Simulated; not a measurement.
Here is a calculation.

Contents of input.yaml:

```yaml
crystal:
  lattice:
    - [2.99791198, 0.0, 0.0]
    - [0.0, 2.99791198, 0.0]
    - [0.0, 0.0, 2.99791198]
  atoms:
    - { symbol: Os, position: [0.493977, 0.491935, 0.49838] }
    - { symbol: Al, position: [0.00331, -0.004858, -0.016331] }
hamiltonian:
  xc: pbe
  pseudopotentials: { kind: paw }
kpoints:
  mp_grid: { grid: [9, 9, 9] }
scf:
  occupations: { method: fermi_dirac, width: 0.05 }
output:
  forces: true
  stress: true
  eigenvalues: true
```

Potentials or basis: built-in PAW.

The run is started by

```console
$ dft run input.yaml --threads 2 --pin off --max-ram 5120MiB --backend cpu --events-out ev --progress --plain --runs-dir out
```

(1) Predict the pressure.

(2) Estimate the band gap on the k mesh.

Results:

(1) 5.0 GPa.

(2) none (metal or under the smearing width).

Cost: the PBE single point behind this (2 atoms in its input) took 4.6 s of wall time on 2 threads of Arm Neoverse V2, with a peak memory of 0.43 GiB. The host was shared with other jobs. The program was a development build.
